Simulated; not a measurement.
# Cu3O2 (I4/mmm): a run that goes wrong, beside a sound one

Two runs on Cu3O2: the first has a flaw, the second is sound.

All numbers are computed with an electronic-structure code; they aren't measurements. Logs are shortened: lines on timing, memory, paths and dates and some standing lists are left out, and cuts for length are marked.

### Step 1. The crystal as given

The structure is tetragonal, space group I4/mmm (No. 139). Conventional cell: a = 4.046 Å, b = 4.046 Å, c = 7.347 Å, α = 90.00°, β = 90.00°, γ = 90.00°. Cu (site symmetry 4/mmm) is surrounded by 4 O at 2.02 Å. Cu (site symmetry -4m2) has 2 O at 1.84 Å as nearest neighbours. Around O (site symmetry mmm) lie 4 Cu at 1.84 to 2.02 Å.

The cell comes from a database or a generator and needn't be the stable form of this composition.

### Step 2. A run with an altered input

The input, input.yaml:

```yaml
crystal:
  lattice:
    - [-2.022982, 2.022982, 3.673617]
    - [2.022982, -2.022982, 3.673617]
    - [2.022982, 2.022982, -3.673617]
  atoms:
    - { symbol: Cu, position: [0.0, 0.0, 0.0] }
    - { symbol: Cu, position: [0.75, 0.25, 0.5] }
    - { symbol: Cu, position: [0.25, 0.75, 0.5] }
    - { symbol: O, position: [0.5, 0.0, 0.5] }
    - { symbol: O, position: [0.0, 0.5, 0.5] }
hamiltonian:
  xc: lda
  pseudopotentials: { kind: paw }
kpoints:
  mp_grid: { grid: [9, 9, 9] }
scf:
  occupations: { method: fermi_dirac, width: 1.0 }
  n_extra_bands: 12
  max_iter: 60
output:
  forces: true
  stress: true
  eigenvalues: true
  dos: { projected: true, de: 0.05, nscf_kmesh: { grid: [14, 14, 14] } }
```

Potentials or basis: built-in PAW.

Launch:

```console
> dft run input.yaml --threads 2 --pin off --max-ram 5632MiB --backend cpu --events-out ev --progress --plain --runs-dir out
```

Log:

```text
[... 77 lines left out ...]
  k-point 74: bands = ["-101.8003", "-101.7987", "-101.7213", "-59.7415", "-59.7392", "-59.5994", "-59.5526", "-59.5524", "-59.5382", "-59.5381", "-59.5014", "-59.5012", "-8.2398", "-7.7859", "2.3527", "4.8842", "5.1224", "5.9682", "6.0393", "6.3620", "6.3905", "6.4644", "6.5160", "6.6910", "6.9057", "7.5626", "7.7269", "7.8282", "7.8469", "8.0239", "8.0632", "8.0871", "8.5603", "9.6428", "9.6523", "13.4916", "14.5659", "15.6331", "16.4666", "17.7544", "19.9074", "22.7071", "22.7686", "23.9358", "25.3647", "25.8674", "26.3819"]
```

Wall time 24 s (2 threads of Arm Neoverse V1, shared host); peak memory 0.53 GiB.

The calculation finished and met its thresholds. The input was made wrong on purpose: a smearing of electronvolts (scf.occupations = method fermi_dirac, width 1.0). The program ran through all the same, so the numbers look like a result but aren't the crystal's properties.

### Step 3. Projected density of states, LDA

input.yaml: that of step 2 with these lines changed.

```diff
@@ -17,5 +17,4 @@
 scf:
-  occupations: { method: fermi_dirac, width: 1.0 }
+  occupations: { method: fermi_dirac, width: 0.05 }
   n_extra_bands: 12
-  max_iter: 60
 output:
```

Potentials or basis: built-in PAW.

Launch:

```console
> dft run input.yaml --threads 2 --pin off --max-ram 5632MiB --backend cpu --events-out ev --progress --plain --runs-dir out
```

Run time: 22 s. Hardware: 2 threads of Arm Neoverse V1, shared host; peak memory 0.53 GiB.

Results (log left out):

```yaml
Free_energy: -20774.0678 eV
Pressure: -11.8 GPa
Band_gap_on_the_k_mesh: none (metal or under the smearing width)
Density_of_states_at_the_Fermi_level: 2.09 states/eV per cell
```

Stress tensor (GPa, compression positive):
```
 -9.04   0.00   0.00
  0.00  -9.04   0.00
  0.00   0.00 -17.38
```

Levels at points of the mesh, in eV from the Fermi level:
| k point | band 32 | band 33 | band 34 | band 35 | band 36 | band 37 | band 38 | band 39 |
| --- | --- | --- | --- | --- | --- | --- | --- | --- |
| (0.00, 0.00, 0.00) | -1.44 | -0.75 | -0.75 | 0.38 | 0.48 | 5.12 | 5.12 | 6.74 |

States per cell in windows of 1 eV (zero at the Fermi level; states under -8 eV left out):
```csv
from (eV),total,Cu 3d,O 2p,Cu 4s,O 2s
-8.0,0.87,0.17,0.52,0.17,0.00
-7.0,2.71,0.65,1.66,0.34,0.04
-6.0,4.10,1.20,2.70,0.10,0.03
-5.0,2.22,0.82,1.17,0.18,0.02
-4.0,5.36,4.13,0.83,0.37,0.01
-3.0,10.02,9.24,0.51,0.18,0.01
-2.0,9.92,9.08,0.56,0.16,0.04
-1.0,5.71,3.22,2.14,0.21,0.05
0.0,1.05,0.53,0.41,0.05,0.03
1.0,0.71,0.18,0.15,0.14,0.07
2.0,1.27,0.20,0.25,0.38,0.09
3.0,1.71,0.19,0.33,0.56,0.07
4.0,0.57,0.04,0.08,0.24,0.02
5.0,0.99,0.03,0.07,0.42,0.03
6.0,1.62,0.04,0.11,0.53,0.03
7.0,1.22,0.02,0.09,0.48,0.01
```

Caveat: the pressure holds a Pulay correction of +0.6 GPa for the finite cutoff; an odd number of electrons without spin polarisation forces a metal; a magnetic or distorted state may lie lower; the run has no spin polarisation; semilocal functionals often make such compounds metallic where correlation or magnetic order opens a gap, which also shifts bond lengths; the PAW data sets come from PBE, with cores solved anew for the run's functional, which leaves a small shift of forces and pressure; the density of states is complete only up to the lowest level of the last band computed. With open d or f shells a metallic result of LDA can be an artefact of self-interaction; +U or a hybrid may open a gap.
